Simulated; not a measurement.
# BiPd: response to strain

Aim: deform BiPd (equal xx and yy strain of +1 %) and compute stress, forces and field gradients with LAPW, PAW and all-electron datasets made for the crystal.

Computed with an electronic-structure code (DFT PBEsol, scalar-relativistic, unless a step's input says otherwise).

## (1) Starting point

It takes space group P6_3/mmc (No. 194, hexagonal). Conventional cell: a = 4.230 Å, b = 4.230 Å, c = 5.690 Å, α = 90.00°, β = 90.00°, γ = 120.00°. Around Bi (site symmetry -6m2) lie 6 Pd at 2.83 Å. Around Pd (site symmetry -3m) lie 6 Bi at 2.83 Å and 2 Pd at 2.85 Å.

As a file:

```xyz
4
Lattice="4.2300 0.0000 0.0000 -2.1150 3.6633 0.0000 0.0000 0.0000 5.6900" Properties=species:S:1:pos:R:3 pbc="T T T"
Bi    0.0000    2.4422    1.4225
Bi    2.1150    1.2211    4.2675
Pd    0.0000    0.0000    0.0000
Pd    0.0000    0.0000    2.8450
```

Atoms are numbered in the order of the input: Bi1, Bi2, Pd3, Pd4.

## (2) The deformed structure

Space group P6_3/mmc before, P6_3/mmc after.

## (3) All-electron LAPW

input.yaml

```yaml
crystal:
  lattice:
    - [4.2723011117, 0.0, 0.0]
    - [-2.1361505559, 3.6999212954, 0.0]
    - [0.0, 0.0, 5.69]
  atoms:
    - { symbol: Bi, position: [0.3333333333, 0.6666666667, 0.25] }
    - { symbol: Bi, position: [0.6666666667, 0.3333333333, 0.75] }
    - { symbol: Pd, position: [0.0, 0.0, 0.0] }
    - { symbol: Pd, position: [0.0, 0.0, 0.5] }
kpoints:
  mp_grid: { grid: [9, 9, 6] }
  band_path:
    path:
      - [0.0, 0.0, 0.0]
      - [0.5, 0.0, 0.0]
      - [0.3333333333, 0.3333333333, 0.0]
      - [0.0, 0.0, 0.0]
      - [0.0, 0.0, 0.5]
      - [0.5, 0.0, 0.5]
      - [0.3333333333, 0.3333333333, 0.5]
      - [0.0, 0.0, 0.5]
      - [0.5, 0.0, 0.5]
    npoints: 5
scf:
  occupations: { method: fermi_dirac, width: 0.03 }
hamiltonian:
  xc: pbesol
  pseudopotentials: { kind: all_electron, lapw: { basis_error: 0.0005 } }
output:
  forces: true
  stress: true
  eigenvalues: true
```

Command:

```console
> dft run input.yaml --threads 1 --pin off --max-ram 4096MiB --backend cpu --events-out ev --progress --plain --runs-dir out
```

Standard output, cut to the lines that bear on the results:

```text
LAPW: plane waves up to 8.426 Å⁻¹, error target 5.0e-4 eV per atom; small_component_spin mean_spin; Pd in spheres of 1.411 Å, 28 of its electrons in bands, Dirac shells []; Bi in spheres of 1.436 Å, 37 of its electrons in bands, Dirac shells []
[...]
Pseudopotentials: kind: all_electron
Pseudopotential: Bi, LAPW, valence charge 37, Koelling and Harmon's equation, gaussian nucleus
Pseudopotential: Pd, LAPW, valence charge 28, Koelling and Harmon's equation, gaussian nucleus
Functional definition: PBEsol
[...]
Crystal: 4 atoms, lattice volume = 89.943 Å³
Basis set: ecut = 270.47690189064394 eV, 903 PW (Γ), exchange–correlation at level 2
Bands: 78, of which v1, the nominal top of the filled ones, is band 65 counted from 1 (64 counted from 0)
Symmetry: 24 space group operations
Space group: P63/mmc (ITA 194), of the structure as read, at distance tolerance 4.5e-5 Å
k-points: 48 of 486
[...]
SCF iter   1: F=—  HF=-1445588.690805 eV  |F-HF|=—  |Δ(HF+E_count)|=         —  Δρ=5.26e-2  dr2=4.33e0  ethr=3.33e-3  ⟨swp⟩=2.0  Hψ=22285  notcnv=0
[...]
the basis was enlarged: its passes take 498.9 KiB over the memory plan, 1 of 1 planned eigensolver slots
[...]
SCF iter   8: F=-1445585.195176 eV  HF=-1445585.195176 eV  |F-HF|=5.12e-9  |Δ(HF+E_count)|=   6.54e-7  Δρ=4.14e-6  dr2=1.54e-8  ethr=5.54e-10  ⟨swp⟩=3.0  Hψ=11021  notcnv=0
[...]
NSCF: frozen V_eff on 41 k-points
SCF converged after 8 iterations
Free energy (F): -1445585.195176 eV
[...]
E sigma→0 (E₀):  -1445585.190579 eV
Entropy (-TS):   -0.009195 eV (-2.299 meV/atom)
Fermi energy:    17.915347 eV
[...]
--- Forces (eV/Å), atoms counted from 1 ---
  atom   1  Bi     0.00000000     0.00000000     0.00000000
  atom   2  Bi    -0.00000000     0.00000000     0.00000000
  atom   3  Pd    -0.00000000    -0.00000000     0.00000000
  atom   4  Pd    -0.00000000     0.00000000     0.00000000
[...]
--- Stress (GPa, compression-positive) ---
       -1.658905       0.000000       0.000000
        0.000000      -1.658905       0.000000
        0.000000       0.000000      -2.061504
  P = ⅓ Tr σ = -1.7931 GPa (-17.931 kbar)
--- Band table (eV; the first three rows and the last of 48) ---
[...]
```

Run time: 55 s. Hardware: 1 thread of Intel Xeon 6975P-C (Granite Rapids), shared host; peak memory 0.88 GiB.

This run gives: pressure -1.79 GPa; no gap.

## (4) Frozen-core PAW

input.yaml

```yaml
crystal:
  lattice:
    - [4.2723011117, 0.0, 0.0]
    - [-2.1361505559, 3.6999212954, 0.0]
    - [0.0, 0.0, 5.69]
  atoms:
    - { symbol: Bi, position: [0.3333333333, 0.6666666667, 0.25] }
    - { symbol: Bi, position: [0.6666666667, 0.3333333333, 0.75] }
    - { symbol: Pd, position: [0.0, 0.0, 0.0] }
    - { symbol: Pd, position: [0.0, 0.0, 0.5] }
kpoints:
  mp_grid: { grid: [9, 9, 6] }
scf:
  occupations: { method: fermi_dirac, width: 0.03 }
hamiltonian:
  xc: pbesol
  pseudopotentials: { kind: paw }
output:
  forces: true
  stress: true
  eigenvalues: true
  efg: { contact_densities: true }
```

Command:

```console
> dft run input.yaml --threads 1 --pin off --max-ram 4096MiB --backend cpu --events-out ev --progress --plain --runs-dir out
```

Standard output, cut to the lines that bear on the results:

```text
Pd, Bi: output.efg is read without spin–orbit coupling, which moves field gradients at and beside such atoms by some per cent and up to a factor of two; PAW files take it under magnetization.noncollinear and magnetization.spin_orbit
[...]
Pseudopotentials: kind: paw
Pseudopotential: Bi, paw, valence charge 15, recommended cutoff 420 eV (normal)
Pseudopotential: Pd, paw, valence charge 18, recommended cutoff 420 eV (normal)
Functional definition: PBEsol
[...]
Crystal: 4 atoms, lattice volume = 89.943 Å³
Basis set: ecut = 420 eV, 1741 PW (Γ), exchange–correlation on 60×60×80 points (8 copies of the dense FFT grid, shifted against one another)
Bands: 40, of which v1, the nominal top of the filled ones, is band 33 counted from 1 (32 counted from 0)
Symmetry: 24 space group operations
Space group: P63/mmc (ITA 194), of the structure as read, at distance tolerance 4.5e-5 Å
k-points: 48 of 486
[...]
--- Stress (GPa, compression-positive) ---
       -1.664740       0.000000       0.000000
        0.000000      -1.664740       0.000000
        0.000000       0.000000      -2.058777
  P = ⅓ Tr σ = -1.7961 GPa (-17.961 kbar)
--- PAW observables at the nuclei: V_zz in 10²¹ V/m², potentials from the cell's mean, atoms counted from 1 ---
  atom   1  Bi V_zz =    +7.658486   η = 0.0000   by run symmetry: allowed
            electrostatic potential = -17835.294452 V   contact ρ = 17883773.646574 e/Å³
  atom   2  Bi V_zz =    +7.658486   η = 0.0000   by run symmetry: allowed
            electrostatic potential = -17835.294452 V   contact ρ = 17883773.646574 e/Å³
  atom   3  Pd V_zz =    -5.259979   η = 0.0000   by run symmetry: allowed
            electrostatic potential = -7251.758354 V   contact ρ = 864341.324432 e/Å³
  atom   4  Pd V_zz =    -5.259979   η = 0.0000   by run symmetry: allowed
            electrostatic potential = -7251.758354 V   contact ρ = 864341.324432 e/Å³
--- Band table (eV; the first three rows and the last of 48) ---
[...]
```

Run time: 5.4 s. Hardware: 1 thread of Intel Xeon 6975P-C (Granite Rapids), shared host; peak memory 0.55 GiB.

In short: pressure -1.80 GPa; no gap; Vzz Bi1 7.66 (η = 0.00), Pd3 -5.26 (η = 0.00) (10²¹ V/m²).

## (5) Datasets made for this crystal

input.yaml, as its differences from that of step 4:

```diff
@@ -16,3 +16,3 @@
   xc: pbesol
-  pseudopotentials: { kind: paw }
+  pseudopotentials: { kind: all_electron, datasets: crystal }
 output:
```

Command:

```console
> dft run input.yaml --threads 1 --pin off --max-ram 4096MiB --backend cpu --events-out ev --progress --plain --runs-dir out
```

Standard output, cut to the lines that bear on the results:

```text
[...]
band count auto-derived: 31 (N_el = 50.0; filled up to band 25; 30 by the electrons, moments and atoms)
Pd, Bi: output.efg is read without spin–orbit coupling, which moves field gradients at and beside such atoms by some per cent and up to a factor of two; PAW files take it under magnetization.noncollinear and magnetization.spin_orbit
[...]
Pseudopotentials: kind: all_electron
Pseudopotential: Bi, paw, valence charge 15, recommended cutoff 260 eV (normal), Koelling and Harmon's equation, gaussian nucleus
Pseudopotential: Pd, paw, valence charge 18, recommended cutoff 260 eV (normal), Koelling and Harmon's equation, gaussian nucleus
Functional definition: PBEsol
[...]
Crystal: 4 atoms, lattice volume = 89.943 Å³
Basis set: ecut = 260 eV, 879 PW (Γ), exchange–correlation on 48×48×60 points (8 copies of the dense FFT grid, shifted against one another)
[...]
       -1.657786       0.000000       0.000000
        0.000000      -1.657786       0.000000
        0.000000       0.000000      -2.059933
  P = ⅓ Tr σ = -1.7918 GPa (-17.918 kbar)
  It holds what live shells' own plane waves past their cutoff add
--- PAW observables at the nuclei: V_zz in 10²¹ V/m², potentials from the cell's mean, atoms counted from 1 ---
  atom   1  Bi V_zz =    +7.753698   η = 0.0000   by run symmetry: allowed
            electrostatic potential = -17832.071022 V   contact ρ = 17870929.241976 e/Å³
  atom   2  Bi V_zz =    +7.753698   η = 0.0000   by run symmetry: allowed
            electrostatic potential = -17832.071022 V   contact ρ = 17870929.241976 e/Å³
  atom   3  Pd V_zz =    -5.153813   η = 0.0000   by run symmetry: allowed
            electrostatic potential = -7249.916334 V   contact ρ = 864343.598458 e/Å³
  atom   4  Pd V_zz =    -5.153813   η = 0.0000   by run symmetry: allowed
            electrostatic potential = -7249.916334 V   contact ρ = 864343.598458 e/Å³
--- Band table (eV; the first three rows and the last of 48) ---
[...]
```

Wall time 16 s (1 thread of Intel Xeon 6975P-C (Granite Rapids), shared host); peak memory 0.8 GiB.

In short: pressure -1.79 GPa; no gap; Vzz Bi1 7.75 (η = 0.00), Pd3 -5.15 (η = 0.00) (10²¹ V/m²).

## (6) Stress and forces compared

Stress (GPa, compression positive):

```
          method     xx     yy     zz    yz    xz    xy
            LAPW  -1.66  -1.66  -2.06  0.00  0.00  0.00
             PAW  -1.66  -1.66  -2.06  0.00  0.00  0.00
crystal datasets  -1.66  -1.66  -2.06  0.00  0.00  0.00
```

```
          method  pressure (GPa)  Vzz Bi1 (10²¹ V/m²)  Vzz Pd3 (10²¹ V/m²)  SCF cycles, by the record's count
            LAPW           -1.79                    –                    –                                  8
             PAW           -1.80                 7.66                -5.26                                  6
crystal datasets           -1.79                 7.75                -5.15                                 11
```

## (7) Summary of results

| quantity | value |
| --- | --- |
| pressure | LAPW -1.79, PAW -1.80, crystal datasets -1.79 GPa |
| largest shear or deviatoric stress (LAPW) | 0.27 GPa |

The largest part of the stress beyond the pressure is 0.27 GPa in size, in the zz component; the atoms are carried along and not relaxed. No run of the undeformed cell stands beside it, so pressure and stress hold what the given cell had before the change, as far as its symmetry allows. PAW: stress within 0.01 GPa of LAPW. Crystal datasets: stress within 0.01 GPa of LAPW. Spin-orbit coupling is left out, though the cell holds Bi; in elements this heavy it can shift bands and gaps by tenths of an eV.
